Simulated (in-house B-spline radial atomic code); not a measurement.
# Bh⁺: ionisation energy by several methods

Aim: the ionisation energy of Bh⁺ by several methods, each as the difference of two self-consistent energies (Bh⁺ and the next ion, [Rn] 5f14 6d4 7s1).

The numbers are computed with in-house B-spline radial atomic code version 1 (non-relativistic, several functionals, spin-polarised; spherical all-electron atom at the radial basis limit), except any that are marked as measured or tabulated.

### 1 The system

```
element       : bohrium (Z = 107)
charge        : +1
electrons     : 106
configuration : [Rn] 5f14 6d4 7s2
nucleus       : point
```

The outer shells:

[Rn] 5f14 6d4 7s2
```
[Rn] core
5f [↑↓][↑↓][↑↓][↑↓][↑↓][↑↓][↑↓]
6d [↑ ][↑ ][↑ ][↑ ][  ]
7s [↑↓]
```

Where spins are not typed, each open shell is filled with up spins first.

### 2 RPBE, a GGA

Settings, as recorded:

```ini
Z = 107
electrons = 106.0
configuration = [Rn] 5f14 6d4 7s2
hamiltonian = nr
method = rpbe,pbe
spin_polarised = True
```

From the run's result record (rounded, not every field):

```text
{
  "status": "converged",
  "scf [iteration, energy, orbital gradient]": [
    [1, -36732.7841941, 1.49],
    [2, -36731.8292423, 0.506],
    [3, -36739.378953, 0.0626],
    [4, -36739.4470341, 0.0148],
    [5, -36739.4485994, 0.00851],
    [6, -36739.4507016, 0.00427],
    [7, -36739.4511717, 0.000285],
    [8, -36739.4511725, 0.000104],
    [9, -36739.4511729, 1.22e-05],
    [10, -36739.4511729, 8.19e-07]
  ],
  "energy [hartree]": {"total": -36739.4511729, "kinetic": 36733.1632752, "nuclear": -87105.0377855, "coulomb": 14190.7518707, "xc": -558.328533352},
  "orbitals [hartree, bohr; first row names the columns]": [
    ["name", "occ", "eps", "<r>", "<r^2>", "<1/r>", "r_max", "density_at_nucleus", "spin_orbit_zeta"],
    ["1s up", 1.0, -5052.4106, 0.014117, 0.00026615, 106.44, 0.0093787, 386000.0, "-"],
    ["1s down", 1.0, -5052.4107, 0.014117, 0.00026615, 106.44, 0.0093787, 386000.0, "-"],
    ["2s up", 1.0, -903.90388, 0.058755, 0.0040409, 25.403, 0.050535, 43920.0, "-"],
    ["2s down", 1.0, -903.89877, 0.058755, 0.0040409, 25.403, 0.050535, 43920.0, "-"],
    ["2p up", 3.0, -878.93312, 0.04946, 0.0029552, 25.457, 0.039039, "-", 125.84],
    ["2p down", 3.0, -878.92919, 0.04946, 0.0029552, 25.457, 0.039039, "-", 125.84],
    ["3s up", 1.0, -239.73863, 0.14461, 0.023796, 10.139, 0.13531, 10452.0, "-"],
    ["3s down", 1.0, -239.73689, 0.1446, 0.023796, 10.139, 0.13531, 10452.0, "-"],
    ["3p up", 3.0, -227.11165, 0.13663, 0.021548, 10.113, 0.12637, "-", 29.343],
    ["3p down", 3.0, -227.11006, 0.13662, 0.021548, 10.113, 0.12637, "-", 29.343],
    ["3d up", 5.0, -203.52715, 0.11766, 0.016074, 10.084, 0.097871, "-", 5.0353],
    ["3d down", 5.0, -203.52422, 0.11766, 0.016074, 10.084, 0.097873, "-", 5.0352],
    ["4s up", 1.0, -65.831472, 0.30051, 0.10143, 4.7336, 0.2894, 2989.4, "-"],
    ["4s down", 1.0, -65.828773, 0.3005, 0.10143, 4.7336, 0.28941, 2989.4, "-"],
    ["4p up", 3.0, -59.690022, 0.29775, 0.10027, 4.6663, 0.28496, "-", 8.1459],
    ["4p down", 3.0, -59.687042, 0.29774, 0.10026, 4.6663, 0.28496, "-", 8.1459],
    ["4d up", 5.0, -48.162107, 0.28945, 0.095948, 4.5378, 0.2709, "-", 1.3015],
    ["4d down", 5.0, -48.15835, 0.28944, 0.095944, 4.5378, 0.27091, "-", 1.3015],
    ["5s up", 1.0, -15.484896, 0.59547, 0.39561, 2.3013, 0.57232, 848.49, "-"],
    ["5s down", 1.0, -15.478351, 0.59552, 0.39565, 2.3008, 0.57239, 848.03, "-"],
    ["5p up", 3.0, -12.870128, 0.61215, 0.41984, 2.2163, 0.58281, "-", 2.1973],
    ["5p down", 3.0, -12.863779, 0.61216, 0.41981, 2.216, 0.5829, "-", 2.1962],
    ["4f up", 7.0, -31.950205, 0.26857, 0.083061, 4.3504, 0.22341, "-", 0.30207],
    ["4f down", 7.0, -31.946646, 0.26856, 0.083055, 4.3505, 0.22341, "-", 0.30209],
    ["5d up", 5.0, -8.1578638, 0.65413, 0.48435, 2.0311, 0.60625, "-", 0.30702],
    ["5d down", 5.0, -8.1511042, 0.65389, 0.48385, 2.0313, 0.60635, "-", 0.30702],
    ["6s up", 1.0, -2.601314, 1.3004, 1.8831, 0.99471, 1.1933, 165.48, "-"],
    ["6s down", 1.0, -2.5307857, 1.2902, 1.8543, 1.005, 1.1864, 170.1, "-"],
    ["6p up", 3.0, -1.8117385, 1.4293, 2.2871, 0.89811, 1.2833, "-", 0.36612],
    ["6p down", 3.0, -1.7290785, 1.418, 2.2543, 0.90821, 1.2734, "-", 0.37812],
    ["5f up", 7.0, -2.2970128, 0.78908, 0.72922, 1.6451, 0.66414, "-", 0.048058],
    ["5f down", 7.0, -2.282492, 0.78498, 0.72013, 1.6512, 0.66395, "-", 0.048392],
    ["6d up", 4.0, -0.63621069, 1.9157, 4.2139, 0.66337, 1.5876, "-", 0.029796],
    ["7s up", 1.0, -0.42563914, 3.2691, 11.973, 0.38152, 2.8912, 22.292, "-"],
    ["7s down", 1.0, -0.38610213, 3.4328, 13.195, 0.35906, 3.027, 18.348, "-"]
  ],
  "sum_r [bohr^k]": {"-1": 814.0658, "1": 59.68934, "2": 80.97197},
  "density_at_nucleus [bohr^-3]": 888797.1,
  "spin_density_at_nucleus [bohr^-3]": -0.50574,
  "mass_velocity [hartree]": -11420.06,
  "darwin [hartree]": 7954.941,
  "radius_at_0.001 [bohr]": 4.735,
  "radius_enclosing [bohr]": {"0.5": 0.3231, "0.9": 1.299, "0.99": 3.336},
  "slater [hartree]": {
    "F0(6d up,6d up)": 0.47196,
    "F2(6d up,6d up)": 0.25205,
    "F4(6d up,6d up)": 0.16868,
    "F0(6d up,7s up)": 0.32587,
    "G2(6d up,7s up)": 0.066309,
    "F0(6d up,7s down)": 0.31303,
    "F0(7s up,7s up)": 0.27558,
    "F0(7s up,7s down)": 0.26884,
    "F0(7s down,7s down)": 0.2627
  },
  "ionisation_energy [hartree]": 0.490513242
}
```

It took 0.4 s on 1 thread, shared host.

The run also solves the next ion with the same method; the record keeps the difference, ionisation_energy. radius_at_0.001 is where the density falls to 0.001 electrons per bohr³.

Radial density 4πr²n(r) and radial functions P(r) = rR(r):

```
r (bohr)      4πr²n    6d up  7s down
 0.00156      19.47   0.0000   0.0200
 0.00249      40.66   0.0001   0.0286
 0.00400      76.11   0.0004   0.0384
 0.00640      117.7   0.0015   0.0448
  0.0103      139.8   0.0055   0.0387
  0.0164      131.6   0.0179   0.0084
  0.0263      154.9   0.0520  -0.0448
  0.0421      204.5   0.1206  -0.0706
  0.0675      180.2   0.1888   0.0084
   0.108      206.6   0.1046   0.1003
   0.173      149.5  -0.1855  -0.0427
   0.277      149.6  -0.1716  -0.1052
   0.444      60.97   0.3214   0.1782
   0.711      54.69   0.1602  -0.0494
    1.14      18.89  -0.6059  -0.2832
    1.83      6.550  -0.7872   0.2447
    2.92      1.601  -0.3962   0.6315
    4.68     0.2993  -0.0823   0.3841
    7.50   0.008648  -0.0051   0.0733
    12.0  8.918e-06   0.0000   0.0025
```

On the record's full grid the radial density has clear maxima near r = 0.010, 0.042, 0.11, 0.22, 0.56 bohr.

X-ray form factor of the spherical density:

```
sinθ/λ (1/Å)  f (electrons)
           0        106.000
         0.1        100.913
         0.2         91.166
         0.3         81.334
         0.4         72.448
         0.6         58.388
         0.8         48.224
           1         40.877
         1.4         31.425
         1.8         24.570
         2.5         16.091
           4          9.806
           6          5.357
```

### 3 TPSS, a meta-GGA

Settings, as recorded:

```ini
Z = 107
electrons = 106.0
configuration = [Rn] 5f14 6d4 7s2
hamiltonian = nr
method = tpss,tpss
spin_polarised = True
```

Result record:

```text
{
  "status": "converged",
  "iterations": 8,
  "energy [hartree]": {"total": -36738.0238287, "kinetic": 36731.746444, "nuclear": -87102.0690203, "coulomb": 14189.1742273, "xc": -556.875479697},
  "orbitals [hartree, bohr; first row names the columns]": [
    ["name", "occ", "eps", "<r>"],
    ["1s up", 1.0, -5054.5533, 0.014115],
    ["1s down", 1.0, -5054.5535, 0.014115],
    ["2s up", 1.0, -904.16118, 0.058747],
    ["2s down", 1.0, -904.15614, 0.058747],
    ["2p up", 3.0, -879.01878, 0.049461],
    ["2p down", 3.0, -879.01507, 0.049461],
    ["3s up", 1.0, -239.84477, 0.14458],
    ["3s down", 1.0, -239.84349, 0.14458],
    ["3p up", 3.0, -227.15966, 0.13662],
    ["3p down", 3.0, -227.15839, 0.13662],
    ["3d up", 5.0, -203.53386, 0.11768],
    ["3d down", 5.0, -203.53088, 0.11768],
    ["4s up", 1.0, -65.931584, 0.30032],
    ["4s down", 1.0, -65.92969, 0.30032],
    ["4p up", 3.0, -59.757649, 0.29764],
    ["4p down", 3.0, -59.755243, 0.29763],
    ["4d up", 5.0, -48.194389, 0.28942],
    ["4d down", 5.0, -48.190806, 0.28942],
    ["5s up", 1.0, -15.537061, 0.59562],
    ["5s down", 1.0, -15.530839, 0.59575],
    ["5p up", 3.0, -12.909352, 0.61233],
    ["5p down", 3.0, -12.903488, 0.61243],
    ["4f up", 7.0, -31.957126, 0.26859],
    ["4f down", 7.0, -31.953475, 0.26858],
    ["5d up", 5.0, -8.1795825, 0.65427],
    ["5d down", 5.0, -8.1732963, 0.65409],
    ["6s up", 1.0, -2.6171443, 1.303],
    ["6s down", 1.0, -2.5439821, 1.2922],
    ["6p up", 3.0, -1.824357, 1.4311],
    ["6p down", 3.0, -1.7385147, 1.4198],
    ["5f up", 7.0, -2.3001796, 0.78912],
    ["5f down", 7.0, -2.2846384, 0.78497],
    ["6d up", 4.0, -0.63980818, 1.9164],
    ["7s up", 1.0, -0.42714323, 3.2645],
    ["7s down", 1.0, -0.38582611, 3.4203]
  ],
  "sum_r [bohr^k]": {"-1": 814.038, "1": 59.6935, "2": 80.88164},
  "ionisation_energy [hartree]": 0.486124613
}
```

Wall time 0.62 s (1 thread, shared host).

Meta-GGA runs start from a PBE run whose iterations are not counted.

### 4 revTPSS, a meta-GGA

Settings, as recorded:

```ini
Z = 107
electrons = 106.0
configuration = [Rn] 5f14 6d4 7s2
hamiltonian = nr
method = revtpss,revtpss
spin_polarised = True
```

Result record:

```text
{
  "status": "converged",
  "iterations": 9,
  "energy [hartree]": {"total": -36735.9336706, "kinetic": 36729.5877041, "nuclear": -87100.1023157, "coulomb": 14189.3491512, "xc": -554.76821018},
  "orbitals [hartree, bohr; first row names the columns]": [
    ["name", "occ", "eps", "<r>"],
    ["1s up", 1.0, -5054.5335, 0.014114],
    ["1s down", 1.0, -5054.5336, 0.014114],
    ["2s up", 1.0, -904.13297, 0.05875],
    ["2s down", 1.0, -904.12806, 0.05875],
    ["2p up", 3.0, -878.88279, 0.049468],
    ["2p down", 3.0, -878.87905, 0.049468],
    ["3s up", 1.0, -239.82542, 0.14459],
    ["3s down", 1.0, -239.82392, 0.14459],
    ["3p up", 3.0, -227.12002, 0.13664],
    ["3p down", 3.0, -227.11854, 0.13664],
    ["3d up", 5.0, -203.53869, 0.11768],
    ["3d down", 5.0, -203.5357, 0.11768],
    ["4s up", 1.0, -65.907229, 0.30042],
    ["4s down", 1.0, -65.905055, 0.30042],
    ["4p up", 3.0, -59.732656, 0.29774],
    ["4p down", 3.0, -59.730033, 0.29773],
    ["4d up", 5.0, -48.189728, 0.28946],
    ["4d down", 5.0, -48.18607, 0.28946],
    ["5s up", 1.0, -15.520862, 0.59559],
    ["5s down", 1.0, -15.515089, 0.59571],
    ["5p up", 3.0, -12.894308, 0.61235],
    ["5p down", 3.0, -12.888799, 0.61243],
    ["4f up", 7.0, -31.960398, 0.2686],
    ["4f down", 7.0, -31.956726, 0.26859],
    ["5d up", 5.0, -8.1727066, 0.65426],
    ["5d down", 5.0, -8.1665722, 0.65407],
    ["6s up", 1.0, -2.6191921, 1.3028],
    ["6s down", 1.0, -2.5484911, 1.2917],
    ["6p up", 3.0, -1.8264323, 1.4307],
    ["6p down", 3.0, -1.7416996, 1.4186],
    ["5f up", 7.0, -2.2995571, 0.78933],
    ["5f down", 7.0, -2.2836472, 0.78508],
    ["6d up", 4.0, -0.64124656, 1.914],
    ["7s up", 1.0, -0.42794402, 3.2668],
    ["7s down", 1.0, -0.38787158, 3.4222]
  ],
  "sum_r [bohr^k]": {"-1": 814.0196, "1": 59.68602, "2": 80.84901},
  "ionisation_energy [hartree]": 0.486248309
}
```

Run time: 0.62 s. Hardware: 1 thread, shared host.

### 5 exchange-only LDA

Settings, as recorded:

```ini
Z = 107
electrons = 106.0
configuration = [Rn] 5f14 6d4 7s2
hamiltonian = nr
method = lda,
spin_polarised = True
```

Result record:

```text
{
  "status": "converged",
  "iterations": 10,
  "energy [hartree]": {"total": -36715.4248125, "kinetic": 36715.4247276, "nuclear": -87081.477213, "coulomb": 14184.7478917, "xc": -534.120218822},
  "orbitals [hartree, bohr; first row names the columns]": [
    ["name", "occ", "eps", "<r>"],
    ["1s up", 1.0, -5049.6144, 0.014123],
    ["1s down", 1.0, -5049.6142, 0.014123],
    ["2s up", 1.0, -903.44966, 0.058775],
    ["2s down", 1.0, -903.44497, 0.058775],
    ["2p up", 3.0, -878.69936, 0.049466],
    ["2p down", 3.0, -878.6955, 0.049466],
    ["3s up", 1.0, -239.57541, 0.14466],
    ["3s down", 1.0, -239.57333, 0.14466],
    ["3p up", 3.0, -227.00963, 0.13665],
    ["3p down", 3.0, -227.00769, 0.13665],
    ["3d up", 5.0, -203.44545, 0.11768],
    ["3d down", 5.0, -203.44257, 0.11768],
    ["4s up", 1.0, -65.720422, 0.30083],
    ["4s down", 1.0, -65.717024, 0.30083],
    ["4p up", 3.0, -59.603742, 0.29801],
    ["4p down", 3.0, -59.600196, 0.298],
    ["4d up", 5.0, -48.093546, 0.28964],
    ["4d down", 5.0, -48.089532, 0.28964],
    ["5s up", 1.0, -15.398255, 0.59565],
    ["5s down", 1.0, -15.390882, 0.5956],
    ["5p up", 3.0, -12.793385, 0.61231],
    ["5p down", 3.0, -12.78575, 0.61219],
    ["4f up", 7.0, -31.89482, 0.26869],
    ["4f down", 7.0, -31.891125, 0.26869],
    ["5d up", 5.0, -8.0924222, 0.65445],
    ["5d down", 5.0, -8.0833212, 0.65402],
    ["6s up", 1.0, -2.5620224, 1.3001],
    ["6s down", 1.0, -2.4861138, 1.2901],
    ["6p up", 3.0, -1.7727398, 1.4306],
    ["6p down", 3.0, -1.685184, 1.4188],
    ["5f up", 7.0, -2.2454144, 0.79024],
    ["5f down", 7.0, -2.2264575, 0.78578],
    ["6d up", 4.0, -0.60239159, 1.9335],
    ["7s up", 1.0, -0.40692567, 3.2618],
    ["7s down", 1.0, -0.35534636, 3.4825]
  ],
  "sum_r [bohr^k]": {"-1": 813.8456, "1": 59.83235, "2": 81.72533},
  "ionisation_energy [hartree]": 0.45129572
}
```

It took 0.37 s on 1 thread, shared host.

### 6 PBEsol, a GGA

The settings differ from step 5 so:

```diff
@@ -4,3 +4,3 @@
 hamiltonian = nr
-method = lda,
+method = pbesol
 spin_polarised = True
```

Result record:

```text
{
  "status": "converged",
  "iterations": 10,
  "energy [hartree]": {"total": -36732.7257644, "kinetic": 36725.8794767, "nuclear": -87097.0528731, "coulomb": 14189.9988239, "xc": -551.551191914},
  "orbitals [hartree, bohr; first row names the columns]": [
    ["name", "occ", "eps", "<r>"],
    ["1s up", 1.0, -5051.1793, 0.01412],
    ["1s down", 1.0, -5051.1793, 0.01412],
    ["2s up", 1.0, -903.72518, 0.058764],
    ["2s down", 1.0, -903.72023, 0.058764],
    ["2p up", 3.0, -878.85021, 0.049463],
    ["2p down", 3.0, -878.84628, 0.049463],
    ["3s up", 1.0, -239.69524, 0.14463],
    ["3s down", 1.0, -239.6933, 0.14463],
    ["3p up", 3.0, -227.09472, 0.13664],
    ["3p down", 3.0, -227.09292, 0.13664],
    ["3d up", 5.0, -203.51833, 0.11767],
    ["3d down", 5.0, -203.51537, 0.11767],
    ["4s up", 1.0, -65.811434, 0.30065],
    ["4s down", 1.0, -65.808418, 0.30064],
    ["4p up", 3.0, -59.680727, 0.29786],
    ["4p down", 3.0, -59.677488, 0.29786],
    ["4d up", 5.0, -48.160466, 0.28953],
    ["4d down", 5.0, -48.156585, 0.28953],
    ["5s up", 1.0, -15.47239, 0.59552],
    ["5s down", 1.0, -15.46552, 0.59553],
    ["5p up", 3.0, -12.861829, 0.61219],
    ["5p down", 3.0, -12.854973, 0.61216],
    ["4f up", 7.0, -31.954891, 0.26862],
    ["4f down", 7.0, -31.951249, 0.26861],
    ["5d up", 5.0, -8.1543419, 0.65423],
    ["5d down", 5.0, -8.1467015, 0.65393],
    ["6s up", 1.0, -2.6048468, 1.2993],
    ["6s down", 1.0, -2.5373748, 1.2903],
    ["6p up", 3.0, -1.8142028, 1.4283],
    ["6p down", 3.0, -1.7361261, 1.4184],
    ["5f up", 7.0, -2.2990025, 0.78924],
    ["5f down", 7.0, -2.283391, 0.78535],
    ["6d up", 4.0, -0.63805755, 1.9192],
    ["7s up", 1.0, -0.43108701, 3.2459],
    ["7s down", 1.0, -0.39195407, 3.4015]
  ],
  "sum_r [bohr^k]": {"-1": 813.9911, "1": 59.65367, "2": 80.58942},
  "ionisation_energy [hartree]": 0.49212644
}
```

It took 0.38 s on 1 thread, shared host.

### 7 M06-L, a meta-GGA

The settings differ from step 6 so:

```diff
@@ -4,3 +4,3 @@
 hamiltonian = nr
-method = pbesol
+method = m06l
 spin_polarised = True
```

Result record:

```text
{
  "status": "converged",
  "iterations": 11,
  "energy [hartree]": {"total": -36739.3628206, "kinetic": 36732.6792932, "nuclear": -87105.4114654, "coulomb": 14191.7330054, "xc": -558.363653766},
  "orbitals [hartree, bohr; first row names the columns]": [
    ["name", "occ", "eps", "<r>"],
    ["1s up", 1.0, -5056.1696, 0.014118],
    ["1s down", 1.0, -5056.1695, 0.014118],
    ["2s up", 1.0, -906.34614, 0.058744],
    ["2s down", 1.0, -906.33783, 0.058744],
    ["2p up", 3.0, -880.82396, 0.049475],
    ["2p down", 3.0, -880.81803, 0.049475],
    ["3s up", 1.0, -241.02716, 0.14449],
    ["3s down", 1.0, -241.02595, 0.14449],
    ["3p up", 3.0, -228.17052, 0.13661],
    ["3p down", 3.0, -228.16927, 0.1366],
    ["3d up", 5.0, -204.30211, 0.11773],
    ["3d down", 5.0, -204.298, 0.11773],
    ["4s up", 1.0, -66.558037, 0.29968],
    ["4s down", 1.0, -66.556135, 0.29967],
    ["4p up", 3.0, -60.276011, 0.2972],
    ["4p down", 3.0, -60.273115, 0.29719],
    ["4d up", 5.0, -48.554313, 0.28926],
    ["4d down", 5.0, -48.549365, 0.28926],
    ["5s up", 1.0, -15.835046, 0.59516],
    ["5s down", 1.0, -15.829344, 0.59548],
    ["5p up", 3.0, -13.145389, 0.61197],
    ["5p down", 3.0, -13.140679, 0.61228],
    ["4f up", 7.0, -32.164817, 0.26859],
    ["4f down", 7.0, -32.159773, 0.26858],
    ["5d up", 5.0, -8.3179057, 0.65379],
    ["5d down", 5.0, -8.3140739, 0.65384],
    ["6s up", 1.0, -2.6433709, 1.3078],
    ["6s down", 1.0, -2.544857, 1.2952],
    ["6p up", 3.0, -1.8414223, 1.4351],
    ["6p down", 3.0, -1.7281799, 1.426],
    ["5f up", 7.0, -2.3344575, 0.78725],
    ["5f down", 7.0, -2.3217967, 0.78215],
    ["6d up", 4.0, -0.63925988, 1.9158],
    ["7s up", 1.0, -0.42334695, 3.2553],
    ["7s down", 1.0, -0.39156103, 3.4015]
  ],
  "sum_r [bohr^k]": {"-1": 814.0693, "1": 59.65741, "2": 80.55682},
  "ionisation_energy [hartree]": 0.509945292
}
```

It took 0.71 s on 1 thread, shared host.

### 8 Results

| method | rung | total energy (hartree) | ΔSCF (eV) | −ε highest (eV) | ΔSCF less tabulated (eV) |
| --- | --- | --- | --- | --- | --- |
| exchange-only LDA | LDA | -36715.4248 | 12.280 | 9.669 (7s down) | -5.220 |
| RPBE | GGA | -36739.4512 | 13.348 | 10.506 (7s down) | -4.152 |
| PBEsol | GGA | -36732.7258 | 13.391 | 10.666 (7s down) | -4.109 |
| TPSS | meta-GGA | -36738.0238 | 13.228 | 10.499 (7s down) | -4.272 |
| revTPSS | meta-GGA | -36735.9337 | 13.231 | 10.555 (7s down) | -4.269 |
| M06-L | meta-GGA | -36739.3628 | 13.876 | 10.655 (7s down) | -3.624 |

**Reading.** Against the tabulated ionisation energy, 17.5 ± 0.5 eV (semi-empirical; NIST Atomic Spectra Database), the best here is M06-L (-3.624 eV) and the worst exchange-only LDA (-5.220 eV, or 30 %). All methods miss on the same side by much the same amount, which points to something that they share. These runs lack relativity altogether, which can outweigh the gaps between the methods, so the nearest may be so by luck. These runs leave out relativity, which matters at this nuclear charge. Open shells are averaged (over orientations, and over spins where the run is restricted), while tables refer to the lowest levels. For the semilocal functionals minus the highest level recovers only 77 to 80 % of their own ΔSCF value, a mark of self-interaction.

Members of this set that are not shown: 12 used exact exchange with fractional occupations of an open shell, which is unsound here.

Cost against accuracy (CPU time on one thread of a shared host; * marks runs that also wrote radial tables):

| method | CPU time | miss (eV) |
| --- | --- | --- |
| exchange-only LDA | 0.37 s | -5.220 |
| PBEsol | 0.38 s | -4.109 |
| RPBE* | 0.4 s | -4.152 |
| TPSS | 0.62 s | -4.272 |
| revTPSS | 0.62 s | -4.269 |
| M06-L | 0.71 s | -3.624 |
